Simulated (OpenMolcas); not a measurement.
# A workflow on C2H3Ge (SMILES [C]#[C][GeH3]), part 3 of 3

OpenMolcas 26.06. The steps go on from the part before.

**6. The energy along one coordinate at MC-PDFT[tPBE](3,3)/ANO-RCC-VDZP (DKH2) (run 5)**

File step5.input:

```
>>> COPY $CurrDir/step2.RasOrb $Project.RasOrb
>>> ForEach K in (1, 2, 3, 4, 5, 6, 7, 8, 9)
&GATEWAY
Coord=$CurrDir/point$K.xyz
Basis=ANO-RCC-VDZP
Group=NoSym
&SEWARD
&RASSCF
FileOrb=$Project.RasOrb
Spin=2
Nactel=3 0 0
Inactive=22
Ras2=3
OrbListing=Nothing
&MCPDFT
KSDFT=T:PBE
>>> EndDo
```

Started as:

```console
$ export MOLCAS_MEM=1860
$ pymolcas step5.input > step5.log
```

What it wrote:

```text
--- Start Module: gateway ---

                                              &GATEWAY

                       available to each process: 1.9 GB of memory, 1 thread

++    Symmetry information:
      ---------------------

                    Character Table for C1

                             E
                    a        1  x, y, xy, Rz, z, xz, Ry, yz, Rx, I
--

++    Basis set information:
      ----------------------

      Basis set label: C.ANO-RCC...3S2P1D.

      Electronic valence basis set:
      ------------------
      Associated Effective Charge   6.000000 au
      Associated Actual Charge      6.000000 au
      Nuclear Model: Point charge

      Shell  nPrim  nBasis  Cartesian Spherical Contaminant
         s      14       3        X
         p       9       2        X
         d       4       1                 X

      Basis set label: GE.ANO-RCC...5S4P2D.

      Electronic valence basis set:
      ------------------
      Associated Effective Charge  32.000000 au
      Associated Actual Charge     32.000000 au
      Nuclear Model: Point charge

      Shell  nPrim  nBasis  Cartesian Spherical Contaminant
         s      20       5        X
         p      17       4        X
         d      11       2                 X

      Basis set label: H.ANO-RCC...2S1P.

      Electronic valence basis set:
      ------------------
      Associated Effective Charge   1.000000 au
      Associated Actual Charge      1.000000 au
      Nuclear Model: Point charge

      Shell  nPrim  nBasis  Cartesian Spherical Contaminant
         s       8       2        X
         p       4       1        X
--

++    Molecular structure info:
      -------------------------

                    ************************************************
                    **** Cartesian Coordinates / bohr, angstrom ****
                    ************************************************

     Center  Label                x              y              z                     x              y              z
        1      C1               1.857529      -3.483504       1.967435              0.982962      -1.843391       1.041122
        2      C2               0.897170      -1.680138       0.936401              0.474762      -0.889091       0.495522
        3      GE3             -0.461471       0.871353      -0.524777             -0.244200       0.461100      -0.277700
        4      H4              -2.800763      -0.053101      -1.957567             -1.482100      -0.028100      -1.035900
        5      H5               1.480978       2.002543      -2.348741              0.783700       1.059700      -1.242900
        6      H6              -1.196197       2.789992       1.514427             -0.633000       1.476400       0.801400

                    ***************************************
                    *    InterNuclear Distances / bohr    *
                    ***************************************

               1 C1            2 C2            3 GE3           4 H4            5 H5            6 H6
    1 C1       0.000000
    2 C2       2.288547        0.000000
    3 GE3      5.527537        3.238990        0.000000
    4 H4       6.990922        4.969609        2.894787        0.000000
    5 H5       6.990556        4.969419        2.894744        4.765711        0.000000
    6 H6       6.991939        4.969745        2.894710        4.765769        4.765648        0.000000

                    *******************************************
                    *    InterNuclear Distances / angstrom    *
                    *******************************************

               1 C1            2 C2            3 GE3           4 H4            5 H5            6 H6
    1 C1       0.000000
    2 C2       1.211047        0.000000
    3 GE3      2.925046        1.714000        0.000000
    4 H4       3.699437        2.629804        1.531855        0.000000
    5 H5       3.699243        2.629703        1.531833        2.521906        0.000000
    6 H6       3.699975        2.629876        1.531815        2.521936        2.521872        0.000000

                    **************************************
                    *    Valence Bond Angles / degree    *
                    **************************************
                          Atom centers                 Phi
                      4 H4       3 GE3      5 H5       110.80
                      4 H4       3 GE3      6 H6       110.81
                      5 H5       3 GE3      6 H6       110.80
--

            Nuclear Potential Energy            149.73316155 au

--- Stop Module: gateway /rc=_RC_ALL_IS_WELL_ ---

--- Start Module: seward ---

                                              &SEWARD

                       available to each process: 1.9 GB of memory, 1 thread

               SEWARD will generate:
                  Multipole Moment integrals up to order  2
                  Kinetic Energy integrals
                  Nuclear Attraction integrals (point charge)
                  One-Electron Hamiltonian integrals
[... 126 lines left out ...]
      Convergence after 11 iterations
[... 12 lines left out ...]
      conf/sym  111     Coeff  Weight
[... 14 lines left out ...]
      RASSCF energy for state  1                  -2174.36946148
[... 42 lines left out ...]
      Dipole Moment (debye):
[... 131 lines left out ...]
      Wave function energy weight                0.00
[... 239 lines left out ...]
      Nuclear repulsion energy =  141.33456100
[... 89 lines left out ...]
      printout of CI-coefficients larger than  0.05 for root  1
[... 9 lines left out ...]
      *                                                    Final results                                                     *
[... 19 lines left out ...]
::    RASSCF root number  1 Total energy:  -2174.39192961
[... 105 lines left out ...]
      Spin density orbitals for root   1 are written to the SPDORB.1 file
[... 117 lines left out ...]
      Total MCPDFT energy for state   1                                 -2176.16653784
[... 256 lines left out ...]
      Convergence after 10 iterations
[... 12 lines left out ...]
      conf/sym  111     Coeff  Weight
[... 14 lines left out ...]
      RASSCF energy for state  1                  -2174.38493552
[... 42 lines left out ...]
      Dipole Moment (debye):
[... 131 lines left out ...]
      Wave function energy weight                0.00
[... 239 lines left out ...]
      Nuclear repulsion energy =  125.65585864
[... 89 lines left out ...]
      printout of CI-coefficients larger than  0.05 for root  1
[... 9 lines left out ...]
      *                                                    Final results                                                     *
[... 19 lines left out ...]
::    RASSCF root number  1 Total energy:  -2174.35419804
[... 105 lines left out ...]
      Spin density orbitals for root   1 are written to the SPDORB.1 file
[... 117 lines left out ...]
      Total MCPDFT energy for state   1                                 -2176.12579398
[... 256 lines left out ...]
      Convergence after 10 iterations
[... 12 lines left out ...]
      conf/sym  111     Coeff  Weight
[... 14 lines left out ...]
      RASSCF energy for state  1                  -2174.30817797
[... 42 lines left out ...]
      Dipole Moment (debye):
[... 132 lines left out ...]
      Wave function energy weight                0.00
[... 239 lines left out ...]
      Nuclear repulsion energy =  107.98081633
[... 89 lines left out ...]
      printout of CI-coefficients larger than  0.05 for root  1
[... 12 lines left out ...]
      *                                                    Final results                                                     *
[... 19 lines left out ...]
::    RASSCF root number  1 Total energy:  -2174.26385582
[... 107 lines left out ...]
      Spin density orbitals for root   1 are written to the SPDORB.1 file
[... 117 lines left out ...]
      Total MCPDFT energy for state   1                                 -2176.03637090
[... 256 lines left out ...]
      Convergence after 13 iterations
[... 12 lines left out ...]
      conf/sym  111     Coeff  Weight
[... 19 lines left out ...]
      RASSCF energy for state  1                  -2174.24480687
[... 42 lines left out ...]
      Dipole Moment (debye):
[... 133 lines left out ...]
      Wave function energy weight                0.00
[... 239 lines left out ...]
      Nuclear repulsion energy =   92.61042432
[... 89 lines left out ...]
      printout of CI-coefficients larger than  0.05 for root  1
[... 9 lines left out ...]
      *                                                    Final results                                                     *
[... 19 lines left out ...]
::    RASSCF root number  1 Total energy:  -2174.24395693
[... 107 lines left out ...]
      Spin density orbitals for root   1 are written to the SPDORB.1 file
[... 117 lines left out ...]
      Total MCPDFT energy for state   1                                 -2176.00298550
[... 258 lines left out ...]
      Convergence after  7 iterations
[... 12 lines left out ...]
      conf/sym  111     Coeff  Weight
[... 14 lines left out ...]
      RASSCF energy for state  1                  -2174.24395996
[... 42 lines left out ...]
      Dipole Moment (debye):
[... 46 lines left out ...]
++    Natural Bond Order analysis
      ---------------------------
      Based on LoProp computed density
      -------------------------------------------------------------------------------------
      Atom A       Atom B       Bond Order
        C1           C2             1.573
      -------------------------------------------------------------------------------------
      NBO located      3.147 electrons involved in    1 bonds.
      NBO located      0.998 non-bonded electrons on atom C1
      NBO located      0.998 non-bonded electrons on atom C2
      NBO located      1.007 non-bonded electrons on atom GE3
      NBO located      1.002 non-bonded electrons on atom GE3
      NBO located      1.002 non-bonded electrons on atom GE3
      NBO located      0.998 non-bonded electrons on atom GE3
      NBO located      0.998 non-bonded electrons on atom GE3
      NBO located      0.999 non-bonded electrons on atom GE3
      NBO located      0.999 non-bonded electrons on atom GE3
      NBO located      1.000 non-bonded electrons on atom GE3
      NBO located      1.000 non-bonded electrons on atom GE3
      NBO located      1.000 non-bonded electrons on atom GE3
      NBO located      1.000 non-bonded electrons on atom GE3
      NBO located      1.000 non-bonded electrons on atom GE3
      NBO located      1.000 non-bonded electrons on atom GE3
      NBO located      1.000 non-bonded electrons on atom GE3
      The remaining    6.214 electrons are to be considered as diffuse
--

--

      Average orbitals are written to the RASORB file
      Natural orbitals for root   1 are written to the RASORB.1 file
      Spin density orbitals for root   1 are written to the SPDORB.1 file

--- Stop Module: rasscf /rc=_RC_ALL_IS_WELL_ ---
--- Module rasscf spent 2 seconds ---

--- Start Module: mcpdft ---

                                              &MCPDFT

                       available to each process: 1.9 GB of memory, 1 thread

 ###############################################################################
 ###    WARNING: Deprecation warning: KSDF should be replaced                ###
 ###    with FUNC keyword                                                    ###
 ###############################################################################

++    Wave function specifications:
      -----------------------------

      Number of closed shell electrons          44
      Number of electrons in active shells       3
      Max number of holes in RAS1 space          0
      Max nr of electrons in RAS3 space          0
      Number of inactive orbitals               22
      Number of active orbitals                  3
      Number of secondary orbitals              45
      Spin quantum number                      0.5
      State symmetry                             1
      Number of CSFs                             8
      Number of RASSCF root(s) available         1
--

++    Orbital specifications:
      -----------------------

      Symmetry species                           1
                                                 a
      Frozen orbitals                            0
      Inactive orbitals                         22
      Active orbitals                            3
      RAS1 orbitals                              0
      RAS2 orbitals                              3
      RAS3 orbitals                              0
      Secondary orbitals                        45
      Deleted orbitals                           0
      Number of basis functions                 70
--

++    MCPDFT specifications:
      ----------------------

      Cholesky decomposition                     Off
      Type of calculation                        MC-PDFT
      On-Top Functional                          T:PBE
      Exchange scaling factor                    1.00
      Correlation scaling factor                 1.00
      Wave function energy weight                0.00
--

      Numerical integration parameters
      --------------------------------
      Radial quadrature type:                         MHL
      Size of radial grid:                            75
      Lebedev angular grid:                           29
      Angular grid pruned with the crowding factor:  3.00E+00
                                 and fading factor:  6.00E+00
      Screening threshold for integral computation:   1.00E-11
      Radial quadrature accuracy:                     1.00E-25
      Maximum batch size:                             128
      AO values are stored on disk

++    DFT functional specifications:
      ------------------------------
      Using Libxc version: 6.2.2
      Please cite the following reference:
      S. Lehtola, C. Steigemann, M. J.T. Oliveira, and M. A.L. Marques.,  SoftwareX 7, 1–5 (2018) doi:10.1016/j.softx.2017.11.002

      * Perdew, Burke & Ernzerhof
        - J. P. Perdew, K. Burke, and M. Ernzerhof.,  Phys. Rev. Lett. 77, 3865 (1996) doi:10.1103/PhysRevLett.77.3865
        - J. P. Perdew, K. Burke, and M. Ernzerhof.,  Phys. Rev. Lett. 78, 1396 (1997) doi:10.1103/PhysRevLett.78.1396
      * Perdew, Burke & Ernzerhof
        - J. P. Perdew, K. Burke, and M. Ernzerhof.,  Phys. Rev. Lett. 77, 3865 (1996) doi:10.1103/PhysRevLett.77.3865
        - J. P. Perdew, K. Burke, and M. Ernzerhof.,  Phys. Rev. Lett. 78, 1396 (1997) doi:10.1103/PhysRevLett.78.1396
--
   File JOBOLD not found -- use JOBIPH.
      The MO-coefficients are taken from the file:
      JOBIPH
 Reference MC-SCF energies taken from JOBIPH

++    MC-PDFT RESULTS, STATE 0001
      ---------------------------

      MCSCF reference energy                                            -2174.24395996

      Integrated total density:                                                 47.000
      Integrated alpha density before functional transformation:                24.000
      Integrated  beta density before functional transformation:                23.000
      Integrated alpha density  after functional transformation:                24.786
      Integrated  beta density  after functional transformation:                22.214
      Integrated alpha tau     before functional transformation:                 0.000
      Integrated  beta tau     before functional transformation:                 0.000
      Integrated alpha tau      after functional transformation:                 0.000
      Integrated  beta tau      after functional transformation:                 0.000
      NOTE:
      Densities after transformation are intermediate quantities
      and should not be interpreted as real spin densities

      Exchange energy scaling factor                                          1.000000
      Correlation energy scaling factor                                       1.000000

      Integrated alpha exchange energy                                      -45.373432
      Integrated beta  exchange energy                                      -44.300992
      Integrated  correlation   energy                                       -1.954961

      Nuclear Repulsion energy                                             84.73718350
      CASSCF contribution energy                                        -2084.37322631
      On-top energy                                                       -91.62938461

      Total MCPDFT energy for state   1                                 -2176.00261092
--

::    MCPDFT root number  1 Total energy:  -2176.00261092

--- Stop Module: mcpdft /rc=_RC_ALL_IS_WELL_ ---

>>> END FOREACH

.##################.
.# Happy landing! #.
.##################.

    Timing: Wall=92.87 User=81.73 System=11.03
```

Wall time 93 s (1 thread of Arm Neoverse V1, shared host); peak memory 0.46 GiB.

The scan, from its lowest point:

```csv
Ge3–C2 (Å),energy (kJ/mol)
1.714,45.3
1.905,0.0
2.095,24.2
2.381,107.0
2.762,225.8
3.238,341.8
3.810,419.3
4.572,429.4
5.714,430.4
```

**7. Results**

This closing draws on all 3 parts.

| quantity | value |
| --- | --- |
| run 1, ROHF/ANO-RCC-MB: total energy | -2174.24078 Eh |
| run 1, ROHF/ANO-RCC-MB: dipole moment | 0.88 D |
| run 2, CASSCF(3,3)/ANO-RCC-VDZP: total energy | -2174.39193 Eh |
| run 2, CASSCF(3,3)/ANO-RCC-VDZP: dipole moment (CASSCF density) | 0.94 D |
| run 3, CASPT2(3,3)/ANO-RCC-VDZP: lowest energy of the scan | -2174.90044 Eh |
| run 4, SC-NEVPT2(3,3)/ANO-RCC-VDZP: lowest energy of the scan | -2174.89522 Eh |
| run 5, MC-PDFT[tPBE](3,3)/ANO-RCC-VDZP: lowest energy of the scan | -2176.16654 Eh |
